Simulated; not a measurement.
# NiI2 (R-3m): from the first guess to the electronic structure

Aim: bring NiI2 (R-3m) to zero pressure, then compute its bands, density of states and charges.

The COD entry's cell or inner coordinates are ideal or old and differ from later refinements, so a difference from it is no clean test against experiment.

Computed with an electronic-structure code (DFT PBE, scalar-relativistic, plane waves, PAW, unless a step's input says otherwise).

The runs add the D3(BJ) dispersion term to the functional named. Spin polarisation is switched off on purpose; where the compound carries moments, volume, stiffness and gap are then not the real material's.

**Measured values to compare with.**

From “Effects of Pressure on the Electronic and Magnetic Properties of Bulk NiI2”, 2023, arxiv:2306.04729, for a bulk crystal of NiI2 at 300 K: lattice constant a 3.922 Å; lattice constant c 19.808 Å.

The results are compared with them further down.

## 1. The starting structure

The structure is trigonal, space group R-3m (No. 166). The conventional cell has a = 3.892 Å, b = 3.892 Å, c = 19.634 Å, α = 90.00°, β = 90.00°, γ = 120.00°. Ni (site symmetry -3m) has 6 I at 2.78 Å as nearest neighbours. I (site symmetry 3m) has 3 Ni at 2.78 Å as nearest neighbours.

Coordinates:

```
Ni I
1.0
     1.94600    1.12352    6.54467
    -1.94600    1.12352    6.54467
     0.00000   -2.24705    6.54467
Ni I
1 2
Direct
  0.00000 0.00000 0.00000
  0.25000 0.25000 0.25000
  0.75000 0.75000 0.75000
```

## 2. Relaxing cell and atoms

input.yaml

```yaml
crystal:
  lattice:
    - [1.946, 1.1235236238, 6.5446666667]
    - [-1.946, 1.1235236238, 6.5446666667]
    - [0.0, -2.2470472477, 6.5446666667]
  atoms:
    - { symbol: Ni, position: [0.0, 0.0, 0.0] }
    - { symbol: I, position: [0.25, 0.25, 0.25] }
    - { symbol: I, position: [0.75, 0.75, 0.75] }
basis:
  ecutwfc: 420
  ecutrho_ratio: 4
kpoints:
  mp_grid: { grid: [10, 10, 10] }
hamiltonian:
  xc: pbe
  dispersion: d3bj
scf:
  occupations: { method: gaussian, width: 0.05 }
output:
  forces: true
  stress: true
  eigenvalues: true
relax:
  f_tol: 0.01
  max_steps: 60
  cell: { stress_tol: 0.04 }
```

Launch:

```bash
dft run input.yaml --threads 2 --pin off --max-ram 5120MiB --backend cpu --events-out ev --progress --plain --runs-dir out
```

The program printed:

```text
Warning: RAYON_NUM_THREADS=2 ignored (pool sized by the plan → 2); use --threads N
basis.fft_grid_basis auto: the FFT boxes are laid along the combinations [[1, 0, -1], [0, 1, -1], [0, 0, 1]] of the cell's own vectors, 3.892, 3.892 and 6.920 Å long. The dense box has 27×27×48 points. Along the cell's own vectors, as sized, it would have 48×48×48, 3.16 times as many. Of the 12 symmetry operations that the crystal satisfies within crystal.symmetry.tolerance (time reversal apart; of a slab, those that keep its plane) the dense box along the cell's own vectors carries 12, and the one as laid loses 8 of those. basis.fft_grid_basis: typed keeps the cell's own vectors: state it where this run's energies or levels are differenced outside the engine with another run's, or held beside a run that keeps those vectors.
Engine: dft, x86_64-unknown-linux-gnu
Pseudopotentials: kind: paw
Pseudopotential: Ni, paw, valence charge 18, recommended cutoff 420 eV (normal), Ni.paw
Pseudopotential: I, paw, valence charge 17, recommended cutoff 420 eV (normal), I.paw
Functional definition: PBE
  parameter kappa = 0.804
  parameter beta = 0.06672455060314922
  exchange = pbe_x(kappa = kappa, mu = beta*pi^2/3)
  correlation = pbe_c(beta = beta)
Crystal: 3 atoms, lattice volume = 85.855 Å³
Basis set: ecut = 420 eV, 1713 PW (Γ), FFT grids on a1−a3, a2−a3, a3, exchange–correlation on 54×54×96 points (8 copies of the dense FFT grid, shifted against one another)
Bands: 32, of which v1, the nominal top of the filled ones, is band 26 counted from 1 (25 counted from 0)
Symmetry: 12 space group operations
Space group: R-3m (ITA 166), of the structure as read, at distance tolerance 4.4e-5 Å
k-points: 116 of 1000
Non-local potential: Ni, projectors of the file, l = 0: 3, l = 1: 2, l = 2: 3, l = 3: 1
Non-local potential: I, projectors of the file, l = 0: 2, l = 1: 2, l = 2: 2, l = 3: 2
PAW form: soft (Blöchl's): semilocal exchange-correlation on the pseudo side does not see the compensation charge
PAW one-centre angular grid: Ni, 590 points (default); XC on 64 Gauss nodes
PAW one-centre angular grid: I, 590 points (default); XC on 64 Gauss nodes
Initial density: superposition of atomic densities (neutral atoms: chi_scale 0, normalization atom), corrected by the library's trained network
Initial wavefunctions: pseudopotential atomic-orbital guess
Functional: x = pbe(κ = 0.804, μ = 0.2195149727645171), c = pbe(β = 0.06672455060314922)
SCF iter   1: F=—  HF=-20866.536732 eV  |F-HF|=—  |Δ(HF+E_count)|=         —  Δρ=2.51e-3  dr2=4.35e-3  ethr=1.77e-3  ⟨swp⟩=6.9  Hψ=16705  notcnv=0  defer=30
preconditioner: auto → LDOS  [metal: Δε(μ)=0.004 eV  Ē_g=8.934 eV  σ=0.050 eV  W_gap=0.04  n_scr=28 (ndim 8)  ℏωp=19.6 eV  f_vac=0.056  D(μ)=5.62/eV (n_scr^D=60)  β→1.0]
SCF iter   2: F=—  HF=-20866.537122 eV  |F-HF|=—  |Δ(HF+E_count)|=   3.90e-4  Δρ=1.25e-3  dr2=2.06e-3  ethr=8.36e-6  ⟨swp⟩=2.0  Hψ=7221  notcnv=0  defer=118
SCF iter   3: F=—  HF=-20866.537167 eV  |F-HF|=—  |Δ(HF+E_count)|=   4.46e-5  Δρ=1.85e-3  dr2=1.87e-3  ethr=3.96e-6  ⟨swp⟩=2.2  Hψ=5148  notcnv=0  defer=118
SCF iter   4: F=—  HF=-20866.536905 eV  |F-HF|=—  |Δ(HF+E_count)|=   2.61e-4  Δρ=5.05e-4  dr2=1.95e-4  ethr=3.60e-6  ⟨swp⟩=2.0  Hψ=4354  notcnv=0  defer=118
SCF iter   5: F=—  HF=-20866.536954 eV  |F-HF|=—  |Δ(HF+E_count)|=   4.85e-5  Δρ=5.84e-4  dr2=2.51e-4  ethr=3.75e-7  ⟨swp⟩=1.1  Hψ=3802  notcnv=0  defer=118
SCF iter   6: F=—  HF=-20866.536937 eV  |F-HF|=—  |Δ(HF+E_count)|=   1.72e-5  Δρ=1.69e-4  dr2=3.13e-5  ethr=3.75e-7  ⟨swp⟩=1.7  Hψ=3688  notcnv=0  defer=118
SCF iter   7: F=—  HF=-20866.536942 eV  |F-HF|=—  |Δ(HF+E_count)|=   5.30e-6  Δρ=3.47e-5  dr2=1.12e-6  ethr=6.01e-8  ⟨swp⟩=1.8  Hψ=3717  notcnv=0  defer=118
SCF iter   8: F=-20866.536943 eV  HF=-20866.536942 eV  |F-HF|=1.94e-8  |Δ(HF+E_count)|=   4.02e-7  Δρ=8.28e-6  dr2=3.56e-8  ethr=1.92e-10  ⟨swp⟩=9.7  Hψ=20143  notcnv=0
SCF 1 converged in 8 iterations: F = -20866.536943 eV  dr2 = 3.56e-8
relax step   1: F+E_penalty+E_count = -20866.53694250 eV  Δ(F+E_penalty+E_count) = +0.000e0 eV  max|allowed force component| = 8.398e-1 eV/Å  Δτ_max = 0.0000 Å  P = -4.541 GPa  Ω = 85.855 Å³  (8 SCF iters, dr2 threshold 1.00e-7 eV, accepted)
Crystal: 3 atoms, lattice volume = 82.192 Å³
Basis set: ecut = 420 eV, 1629 PW (Γ), FFT grids on a1−a3, a2−a3, a3, exchange–correlation on 54×54×96 points (8 copies of the dense FFT grid, shifted against one another)
Initial density: handed on by an earlier stage of this run
Initial wavefunctions: those handed on with the density
iter 1 solved again at ethr=3.97e-4 eV; its pass at ethr=3.10e-3 eV (dr2=2.07e-1 eV) is discarded
SCF iter   1: F=—  HF=-20866.661093 eV  |F-HF|=—  |Δ(HF+E_count)|=         —  Δρ=1.45e-2  dr2=1.97e-1  ethr=3.97e-4  ⟨swp⟩=1.7  Hψ=20278  notcnv=0
preconditioner: auto → LDOS  [metal: Δε(μ)=0.003 eV  Ē_g=9.453 eV  σ=0.050 eV  W_gap=0.04  n_scr=28 (ndim 8)  ℏωp=20.1 eV  f_vac=0.113  D(μ)=4.44/eV (n_scr^D=36)  β→1.0]
SCF iter   2: F=—  HF=-20866.625751 eV  |F-HF|=—  |Δ(HF+E_count)|=   3.53e-2  Δρ=8.83e-3  dr2=6.98e-2  ethr=3.79e-4  ⟨swp⟩=3.1  Hψ=7176  notcnv=0
SCF iter   3: F=—  HF=-20866.618245 eV  |F-HF|=—  |Δ(HF+E_count)|=   7.51e-3  Δρ=4.67e-3  dr2=1.58e-2  ethr=1.34e-4  ⟨swp⟩=3.0  Hψ=7608  notcnv=0  defer=5
SCF iter   4: F=—  HF=-20866.616237 eV  |F-HF|=—  |Δ(HF+E_count)|=   2.01e-3  Δρ=1.70e-3  dr2=3.29e-3  ethr=3.03e-5  ⟨swp⟩=2.1  Hψ=7161  notcnv=0  defer=18
SCF iter   5: F=—  HF=-20866.616244 eV  |F-HF|=—  |Δ(HF+E_count)|=   6.69e-6  Δρ=2.29e-3  dr2=3.51e-3  ethr=6.32e-6  ⟨swp⟩=2.1  Hψ=5293  notcnv=0  defer=18
SCF iter   6: F=—  HF=-20866.615996 eV  |F-HF|=—  |Δ(HF+E_count)|=   2.48e-4  Δρ=1.17e-3  dr2=9.73e-4  ethr=6.32e-6  ⟨swp⟩=1.0  Hψ=3663  notcnv=0  defer=18
SCF iter   7: F=—  HF=-20866.615932 eV  |F-HF|=—  |Δ(HF+E_count)|=   6.41e-5  Δρ=3.24e-4  dr2=8.45e-5  ethr=1.87e-6  ⟨swp⟩=1.1  Hψ=3802  notcnv=0  defer=18
SCF iter   8: F=—  HF=-20866.615923 eV  |F-HF|=—  |Δ(HF+E_count)|=   9.17e-6  Δρ=1.27e-4  dr2=1.12e-5  ethr=1.62e-7  ⟨swp⟩=2.0  Hψ=4419  notcnv=0  defer=18
SCF iter   9: F=-20866.615922 eV  HF=-20866.615922 eV  |F-HF|=2.18e-8  |Δ(HF+E_count)|=   3.66e-7  Δρ=1.82e-5  dr2=2.09e-7  ethr=5.77e-10  ⟨swp⟩=7.3  Hψ=20642  notcnv=0
SCF 2 converged in 9 iterations: F = -20866.615922 eV  dr2 = 2.09e-7
relax step   2: F+E_penalty+E_count = -20866.61592235 eV  Δ(F+E_penalty+E_count) = -7.898e-2 eV  max|allowed force component| = 8.561e-1 eV/Å  Δτ_max = 0.1936 Å  P = +1.240 GPa  Ω = 82.192 Å³  energy of the carried Pulay correction = +6.304e-4 eV  (9 SCF iters, dr2 threshold 3.00e-7 eV, accepted)
Crystal: 3 atoms, lattice volume = 77.945 Å³
Basis set: ecut = 420 eV, 1521 PW (Γ), FFT grids on a1−a3, a2−a3, a3, exchange–correlation on 54×54×96 points (8 copies of the dense FFT grid, shifted against one another)
iter 1 solved again at ethr=1.90e-3 eV; its pass at ethr=3.10e-3 eV (dr2=9.87e-1 eV) is discarded
SCF iter   1: F=—  HF=-20866.838985 eV  |F-HF|=—  |Δ(HF+E_count)|=         —  Δρ=3.04e-2  dr2=9.84e-1  ethr=1.90e-3  ⟨swp⟩=1.1  Hψ=20067  notcnv=0
preconditioner: auto → LDOS  [metal: Δε(μ)=0.004 eV  Ē_g=9.466 eV  σ=0.050 eV  W_gap=0.04  n_scr=28 (ndim 8)  ℏωp=20.6 eV  f_vac=0.034  D(μ)=4.02/eV (n_scr^D=34)  β→1.0]
SCF iter   2: F=—  HF=-20866.766427 eV  |F-HF|=—  |Δ(HF+E_count)|=   7.26e-2  Δρ=2.48e-2  dr2=3.69e-1  ethr=1.89e-3  ⟨swp⟩=3.1  Hψ=7255  notcnv=0  defer=1
SCF iter   3: F=—  HF=-20866.725628 eV  |F-HF|=—  |Δ(HF+E_count)|=   4.08e-2  Δρ=1.23e-2  dr2=1.48e-1  ethr=7.09e-4  ⟨swp⟩=4.0  Hψ=8095  notcnv=0  defer=128
SCF iter   4: F=—  HF=-20866.721661 eV  |F-HF|=—  |Δ(HF+E_count)|=   3.97e-3  Δρ=8.14e-3  dr2=4.13e-2  ethr=2.84e-4  ⟨swp⟩=2.1  Hψ=4227  notcnv=0  defer=144
SCF iter   5: F=—  HF=-20866.721145 eV  |F-HF|=—  |Δ(HF+E_count)|=   5.16e-4  Δρ=1.25e-3  dr2=6.41e-4  ethr=7.93e-5  ⟨swp⟩=2.2  Hψ=4669  notcnv=0  defer=144
SCF iter   6: F=—  HF=-20866.721725 eV  |F-HF|=—  |Δ(HF+E_count)|=   5.80e-4  Δρ=1.16e-3  dr2=7.72e-4  ethr=1.23e-6  ⟨swp⟩=2.0  Hψ=6743  notcnv=0  defer=144
SCF iter   7: F=—  HF=-20866.721665 eV  |F-HF|=—  |Δ(HF+E_count)|=   6.02e-5  Δρ=4.21e-4  dr2=9.98e-5  ethr=1.23e-6  ⟨swp⟩=1.2  Hψ=3593  notcnv=0  defer=144
SCF iter   8: F=—  HF=-20866.721665 eV  |F-HF|=—  |Δ(HF+E_count)|=   3.73e-8  Δρ=3.35e-5  dr2=6.47e-7  ethr=1.92e-7  ⟨swp⟩=2.0  Hψ=4178  notcnv=0  defer=144
SCF iter   9: F=—  HF=-20866.721665 eV  |F-HF|=—  |Δ(HF+E_count)|=   5.49e-7  Δρ=2.30e-5  dr2=3.99e-7  ethr=5.77e-10  ⟨swp⟩=12.1  Hψ=20767  notcnv=0
SCF iter  10: F=-20866.721665 eV  HF=-20866.721665 eV  |F-HF|=1.23e-8  |Δ(HF+E_count)|=   5.18e-8  Δρ=4.02e-6  dr2=1.22e-8  ethr=5.77e-10  ⟨swp⟩=5.0  Hψ=13396  notcnv=0
SCF 3 converged in 10 iterations: F = -20866.721665 eV  dr2 = 1.22e-8
relax step   3: F+E_penalty+E_count = -20866.72166515 eV  Δ(F+E_penalty+E_count) = -1.057e-1 eV  max|allowed force component| = 1.118e-1 eV/Å  Δτ_max = 0.1663 Å  P = -0.460 GPa  Ω = 77.945 Å³  energy of the carried Pulay correction = +1.397e-3 eV  (10 SCF iters, dr2 threshold 3.00e-7 eV, accepted)
[... 12 lines left out ...]
relax step   4: F+E_penalty+E_count = -20866.72365818 eV  Δ(F+E_penalty+E_count) = -1.993e-3 eV  max|allowed force component| = 1.317e-2 eV/Å  Δτ_max = 0.0049 Å  P = +0.005 GPa  Ω = 77.376 Å³  energy of the carried Pulay correction = +1.503e-3 eV  (7 SCF iters, dr2 threshold 3.00e-7 eV, accepted)
[... 12 lines left out ...]
relax step   5: F+E_penalty+E_count = -20866.72368331 eV  Δ(F+E_penalty+E_count) = -2.513e-5 eV  max|allowed force component| = 1.791e-4 eV/Å  Δτ_max = 0.0019 Å  P = +0.018 GPa  Ω = 77.418 Å³  energy of the carried Pulay correction = +1.495e-3 eV  (8 SCF iters, dr2 threshold 1.08e-8 eV, accepted)
Basis set: ecut = 420 eV, 1497 PW (Γ), FFT grids on a1−a3, a2−a3, a3, exchange–correlation on 54×54×90 points (8 copies of the dense FFT grid, shifted against one another)
Initial wavefunctions: pseudopotential atomic-orbital guess (no wavefunctions were taken with the density)
iter 1 solved again at ethr=2.97e-7 eV; its pass at ethr=3.10e-3 eV (dr2=1.54e-4 eV) is discarded
SCF iter   1: F=—  HF=-20866.721882 eV  |F-HF|=—  |Δ(HF+E_count)|=         —  Δρ=1.29e-4  dr2=3.12e-6  ethr=2.97e-7  ⟨swp⟩=3.1  Hψ=26174  notcnv=0
preconditioner: auto → LDOS  [metal: Δε(μ)=0.013 eV  Ē_g=9.406 eV  σ=0.050 eV  W_gap=0.14  n_scr=22 (ndim 8)  ℏωp=20.7 eV  f_vac=0.038  D(μ)=4.64/eV (n_scr^D=42)  β→1.0]
SCF iter   2: F=—  HF=-20866.721933 eV  |F-HF|=—  |Δ(HF+E_count)|=   5.14e-5  Δρ=8.86e-4  dr2=4.73e-4  ethr=6.00e-9  ⟨swp⟩=3.1  Hψ=7491  notcnv=0
SCF iter   3: F=—  HF=-20866.721900 eV  |F-HF|=—  |Δ(HF+E_count)|=   3.30e-5  Δρ=5.06e-4  dr2=2.00e-4  ethr=6.00e-9  ⟨swp⟩=2.6  Hψ=6847  notcnv=0
SCF iter   4: F=—  HF=-20866.721903 eV  |F-HF|=—  |Δ(HF+E_count)|=   3.21e-6  Δρ=5.79e-4  dr2=1.76e-4  ethr=6.00e-9  ⟨swp⟩=2.7  Hψ=6922  notcnv=0
SCF iter   5: F=—  HF=-20866.721882 eV  |F-HF|=—  |Δ(HF+E_count)|=   2.13e-5  Δρ=9.90e-5  dr2=6.43e-6  ethr=6.00e-9  ⟨swp⟩=3.0  Hψ=7244  notcnv=0
SCF iter   6: F=—  HF=-20866.721882 eV  |F-HF|=—  |Δ(HF+E_count)|=   5.11e-8  Δρ=1.61e-5  dr2=5.27e-8  ethr=6.00e-9  ⟨swp⟩=3.0  Hψ=6290  notcnv=0
SCF iter   7: F=—  HF=-20866.721882 eV  |F-HF|=—  |Δ(HF+E_count)|=   2.40e-7  Δρ=1.10e-6  dr2=6.90e-10  ethr=1.01e-10  ⟨swp⟩=2.0  Hψ=5102  notcnv=0
SCF iter   8: F=—  HF=-20866.721882 eV  |F-HF|=—  |Δ(HF+E_count)|=  7.35e-10  Δρ=3.03e-7  dr2=7.93e-11  ethr=1.33e-12  ⟨swp⟩=2.0  Hψ=5527  notcnv=0
SCF iter   9: F=-20866.721882 eV  HF=-20866.721882 eV  |F-HF|=3.64e-12  |Δ(HF+E_count)|=  4.73e-11  Δρ=1.24e-7  dr2=5.57e-12  ethr=1.00e-12  ⟨swp⟩=7.8  Hψ=19805  notcnv=0
SCF 6 converged in 9 iterations: F = -20866.721882 eV  dr2 = 5.57e-12
relax step   6: F+E_penalty+E_count = -20866.72188247 eV  Δ(F+E_penalty+E_count) = +1.801e-3 eV  max|allowed force component| = 2.911e-4 eV/Å  Δτ_max = 0.0000 Å  P = +0.025 GPa  Ω = 77.418 Å³  stress off target by 3.95e-2 GPa  SCF on the basis re-selected at this cell (its energy is not comparable with the rows above)  (9 SCF iters)
basis re-selected at this cell: Δ(F+E_penalty+E_count) = +1.801e-3 eV, ΔP = +0.007 GPa vs the last step (what re-selecting the basis moved, of the pressure what is left beyond the Pulay correction that the steps carried, after the strain that the cell walked since its last selection, with what the two solves' SCF thresholds leave and, on support functions, any second-order correction that the steps lacked; it is no measure of the basis error at this ecutwfc). The dense FFT grid was sized anew with the basis: this SCF ran on 27×27×45 points, the steps before it on 27×27×48, so part of this shift can come from that change (see relax.cell in the input reference). This SCF's stress stands 3.95e-2 GPa from its target on what of the cell is left free (relax.cell.stress_tol is 4.00e-2 GPa) and its largest allowed force component is 2.91e-4 eV/Å (relax.f_tol is 1.00e-2 eV/Å): within both
SCF converged after 9 iterations
Free energy (F): -20866.721882 eV
Harris-Foulkes:  -20866.721882 eV  (|F-HF|=3.64e-12)
Internal energy: -20866.716083 eV  (E = F + TS)
E sigma→0 (E₀):  -20866.718983 eV
Entropy (-TS):   -0.005800 eV (-1.933 meV/atom)
Fermi energy:    10.409868 eV
--- Per-component energies (eV) ---
  E_band       = -1066.707627
  E_kinetic    = 661.938596
  E_local      = -8733.765631  (includes V_loc(G=0)·N_el)
  E_nonlocal   = 462.313100
  E_hartree    = 4138.798068
  E_xc         = -339.977880
  E_vxc        = -365.370980  (∫ρ·V_xc dr)
  E_paw        = -11268.350293  (= ΣΔE_a)
  E_vpaw       = -1369.419357  (= ΣTr[D̂ρ^β])
  E_aug_tail   = 0.000429  (compensation charges beyond the density's cutoff)
  E_ewald      = -5786.487076
  E_disp       = -1.185396  (pairwise vdW)
  E_smearing   = -0.005800  (= −TS)
  E_closure    = -0.000000  (closes the sum)
  Σ components = -20866.721882   (vs F -20866.721882, Δ=0.00e0)
--- Forces (eV/Å), atoms counted from 1 ---
  atom   1  Ni     0.00000000    -0.00000000    -0.00000000
  atom   2  I      0.00000000    -0.00000000     0.00029112
  atom   3  I      0.00000000     0.00000000    -0.00029112
  max |Σ_I F_I| component: 2.10e-30 eV/Å
--- Stress (GPa, compression-positive) ---
        0.039509       0.000000      -0.000000
        0.000000       0.039509       0.000000
       -0.000000       0.000000      -0.003138
  P = ⅓ Tr σ = 0.0253 GPa (0.253 kbar)
--- Band table (eV; the first three rows and the last of 116) ---
  k-point 0: bands = ["-92.5480", "-52.9852", "-52.9852", "-52.9479", "-35.2922", "-35.2922", "-35.2921", "-35.2921", "-35.2763", "-35.2763", "-35.2732", "-35.2732", "-35.2704", "-35.2694", "-4.2487", "-2.8049", "4.2013", "7.0792", "7.0792", "8.7506", "8.7506", "8.9784", "9.3618", "9.3618", "9.6534", "10.7670", "10.7670", "14.3387", "14.3903", "16.2968", "16.2968", "18.6433"]
  k-point 1: bands = ["-92.5480", "-52.9853", "-52.9852", "-52.9479", "-35.2922", "-35.2921", "-35.2919", "-35.2919", "-35.2763", "-35.2762", "-35.2734", "-35.2733", "-35.2702", "-35.2693", "-4.1588", "-2.7694", "4.3246", "6.8935", "7.0815", "8.3394", "8.5713", "8.8725", "9.2233", "9.4112", "9.4911", "10.5208", "10.6687", "14.8461", "14.9539", "15.9879", "16.6337", "18.0050"]
  k-point 2: bands = ["-92.5480", "-52.9854", "-52.9853", "-52.9479", "-35.2922", "-35.2920", "-35.2912", "-35.2912", "-35.2762", "-35.2761", "-35.2739", "-35.2735", "-35.2698", "-35.2690", "-3.9022", "-2.6795", "4.6743", "6.3933", "7.0830", "7.1841", "8.2358", "8.6811", "8.8722", "9.2918", "9.3805", "10.3668", "10.5050", "14.5580", "15.9158", "16.9136", "17.4385", "17.4912"]
  k-point 115: bands = ["-92.5480", "-52.9852", "-52.9852", "-52.9479", "-35.2922", "-35.2922", "-35.2921", "-35.2921", "-35.2753", "-35.2753", "-35.2743", "-35.2743", "-35.2700", "-35.2699", "-3.8864", "-3.3568", "5.8544", "7.0555", "7.1528", "7.1528", "8.7516", "8.7516", "9.0860", "9.0860", "9.0996", "10.9577", "10.9577", "14.8294", "15.5290", "16.7173", "16.7173", "18.8105"]
--- Relaxed structure (5 steps of the walk, 5 accepted, 1 SCFs on fresh bases) ---
  F+E_penalty+E_count = -20866.72188247 eV   max|allowed force component| = 2.911e-4 eV/Å   (the final SCF, on the basis selected at the relaxed cell)
  cell:  # Å, volume = 77.4177 Å³
    - [1.9118022445029945, 1.1037795404855628, 6.114536070794535]
    - [-1.9118022445029945, 1.1037795404855628, 6.114536070794535]
    - [-6.80169808593706e-34, -2.207559081017839, 6.1145360707861025]
  atoms:
    - { symbol: Ni, position: [-4.712161830885467e-19, -4.71216183088547e-19, -4.712161830481041e-19] }
    - { symbol: I, position: [0.2517357454720635, 0.2517357454720635, 0.2517357454720635] }
    - { symbol: I, position: [0.7482642545279365, 0.7482642545279365, 0.7482642545279364] }
```

It took 28 s on 2 threads of Intel Xeon 6975P-C (Granite Rapids), shared host; peak memory 0.61 GiB.

Relaxation path:

```tsv
step	energy from step 1 (meV/atom)	largest force component (eV/Å)	pressure (GPa)	volume (Å³/atom)
1	0.0	0.840	-4.54	28.618
2	-26.3	0.856	1.24	27.397
3	-61.6	0.112	-0.46	25.982
4	-62.2	0.013	0.01	25.792
5	-62.2	0.000	0.02	25.806
6	-61.6	0.000	0.03	25.806
```

Step 1 is the start. Step 6 repeats the geometry before it on a plane-wave basis chosen anew for the final cell, which shifts the energy by +0.6 meV/atom. The run keeps the 12 symmetry operations that it found, so it can't reach a distortion that breaks them.

In short: volume 25.806 Å³/atom, pressure 0.03 GPa, metallic.

## 3. Full relaxation once more, on the mesh of the new cell

input.yaml

```yaml
crystal:
  lattice:
    - [1.9118022445, 1.1037795405, 6.1145360708]
    - [-1.9118022445, 1.1037795405, 6.1145360708]
    - [0.0, -2.207559081, 6.1145360708]
  atoms:
    - { symbol: Ni, position: [0.0, 0.0, 0.0] }
    - { symbol: I, position: [0.2517357455, 0.2517357455, 0.2517357455] }
    - { symbol: I, position: [0.7482642545, 0.7482642545, 0.7482642545] }
basis:
  ecutwfc: 420
  ecutrho_ratio: 4
kpoints:
  mp_grid: { grid: [10, 10, 10] }
hamiltonian:
  xc: pbe
  dispersion: d3bj
scf:
  occupations: { method: gaussian, width: 0.05 }
output:
  forces: true
  stress: true
  eigenvalues: true
relax:
  f_tol: 0.01
  max_steps: 30
  cell: { stress_tol: 0.04 }
```

Launch:

```bash
dft run input.yaml --threads 2 --pin off --max-ram 5120MiB --backend cpu --events-out ev --progress --plain --runs-dir out
```

The program printed (excerpt; [...] marks lines left out):

```text
Warning: RAYON_NUM_THREADS=2 ignored (pool sized by the plan → 2); use --threads N
[...]
[... 4 set-up lines as earlier in the session ...]
[...]
Crystal: 3 atoms, lattice volume = 77.418 Å³
Basis set: ecut = 420 eV, 1497 PW (Γ), FFT grids on a1−a3, a2−a3, a3, exchange–correlation on 54×54×90 points (8 copies of the dense FFT grid, shifted against one another)
Bands: 32, of which v1, the nominal top of the filled ones, is band 26 counted from 1 (25 counted from 0)
[... 1 set-up line as earlier in the session ...]
Space group: R-3m (ITA 166), of the structure as read, at distance tolerance 4.3e-5 Å
k-points: 116 of 1000
[...]
  atom   1  Ni     0.00000000     0.00000000    -0.00000000
  atom   2  I      0.00000000    -0.00000000     0.00029077
  atom   3  I     -0.00000000     0.00000000    -0.00029077
[...]
--- Stress (GPa, compression-positive) ---
        0.039508      -0.000000      -0.000000
       -0.000000       0.039508      -0.000000
       -0.000000      -0.000000      -0.003145
  P = ⅓ Tr σ = 0.0253 GPa (0.253 kbar)
--- Band table (eV; the first three rows and the last of 116) ---
[...]
--- Relaxed structure (1 steps of the walk, 1 accepted, 1 SCFs on fresh bases) ---
  F+E_penalty+E_count = -20866.72188247 eV   max|allowed force component| = 2.908e-4 eV/Å   (the final SCF, on the basis selected at the relaxed cell)
  cell:  # Å, volume = 77.4177 Å³
    - [1.9118022445005147, 1.1037795404997028, 6.1145360708]
    - [-1.9118022445005147, 1.1037795404997028, 6.1145360708]
    - [0.0, -2.2075590809994057, 6.1145360708]
  atoms:
    - { symbol: Ni, position: [0.0, 0.0, 0.0] }
    - { symbol: I, position: [0.25173574550000005, 0.25173574550000005, 0.25173574550000005] }
    - { symbol: I, position: [0.7482642545, 0.7482642545, 0.7482642545] }
```

It took 8.8 s on 2 threads of Intel Xeon 6975P-C (Granite Rapids), shared host; peak memory 0.58 GiB.

The steps of the relaxation:

```tsv
step	energy from step 1 (meV/atom)	largest force component (eV/Å)	pressure (GPa)	volume (Å³/atom)
1	0.0	0.000	0.03	25.806
2	0.0	0.000	0.03	25.806
```

Step 1 is the start. Step 2 repeats the geometry before it on a plane-wave basis chosen anew for the final cell, which leaves the energy as it was. The run keeps the 12 symmetry operations that it found, so it can't reach a distortion that breaks them.

This gives: volume 25.806 Å³/atom, pressure 0.03 GPa, metallic.

[end of part 1 of 2]
